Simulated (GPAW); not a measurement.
Runs of GPAW 26.7.0 on As2S. It takes space group I4_1/amd (No. 141, tetragonal). Conventional cell: a = 7.013 Å, b = 7.013 Å, c = 4.972 Å, α = 90.00°, β = 90.00°, γ = 90.00°. As (site symmetry 2/m) is surrounded by 2 S at 2.56 Å and 4 As at 2.77 Å. S (site symmetry -4m2) is surrounded by 4 As at 2.56 Å. The cell comes from a database or a generator and needn't be the stable form of this composition.

| task | level | potentials or basis | cell | k mesh | optimizer | fmax | max steps | convergence | band path | gap on the mesh (eV) | pressure (GPa) | relaxed volume (Å³/atom) |
| --- | --- | --- | --- | --- | --- | --- | --- | --- | --- | --- | --- | --- |
| relaxation of cell and atoms | PBEsol+D3(BJ)+ATM | PAW data sets generated in the run's folder for this functional, pw | relaxed | 5 × 5 × 5 | BFGS | 0.02 eV/Å | 60 | density=1e-05 forces=0.0001 | - | none | 0.0 | 19.02 |
| band structure | PBEsol | PAW data sets generated in the run's folder for this functional, pw | as given | 5 × 5 × 5 | - | - | - | - | GXMGZPNZ1M,XP | - | -3.1 | - |
| band structure | r2SCAN | GPAW PAW data sets (gpaw-data 1.2.1), pw | as given | 5 × 5 × 5 | - | - | - | - | GXMGZPNZ1M,XP | - | -1.3 | - |
| relaxation of cell and atoms | PBEsol | PAW data sets generated in the run's folder for this functional, pw | relaxed | 5 × 5 × 5 | BFGS | 0.02 eV/Å | 60 | density=1e-05 forces=0.0001 | - | (a) | -0.2 | 19.61 |
| relaxation of cell and atoms | PBEsol+D3(BJ) | PAW data sets generated in the run's folder for this functional, pw | relaxed | 5 × 5 × 5 | BFGS | 0.02 eV/Å | 60 | density=1e-05 forces=0.0001 | - | none | -0.1 | (b) |
| relaxation of cell and atoms | PBEsol+D3 | PAW data sets generated in the run's folder for this functional, pw | relaxed | 5 × 5 × 5 | BFGS | 0.02 eV/Å | 60 | density=1e-05 forces=0.0001 | - | none | -0.1 | 19.26 |
| single point | PBEsol | PAW data sets generated in the run's folder for this functional, pw | as given | 7 × 7 × 7 | - | - | - | - | - | none | -3.1 | - |

Alike in all rows: no spin polarisation; cutoff (eV) 600; smearing fermi-dirac 0.05 eV.

Task: Estimate the missing entries.

Result: (a) 0.07; (b) 18.95.

Caveats: the real-space grid changes only in steps as the cell moves (some runs); pairwise dispersion overbinds metals, which lowers pressure and volume (some runs); the PAW data sets were made with another functional, which shifts forces and pressure a little (some runs); an odd mesh through Γ misses points on the zone boundary, where band edges often lie (some runs).

A k mesh can miss the band edges, and the runs leave out spin-orbit coupling on As.

A gap of «none» marks a metal or a gap under the smearing width.

Timing: 7 timed runs behind this (inputs of 6 atoms) took 68 s to 5.1 min of wall time each (median 4.6 min), on one thread of Arm Neoverse V1 or Arm Neoverse V2. Of these: PBEsol single point, 68 s; PBEsol band structure, 2 min; PBEsol+D3(BJ) cell relaxation, 4.3 min; PBEsol cell relaxation, 4.6 min; PBEsol+D3 cell relaxation, 4.8 min; r2SCAN band structure, 5.1 min. Each time covers all that its run computed. The hosts were shared with other jobs.
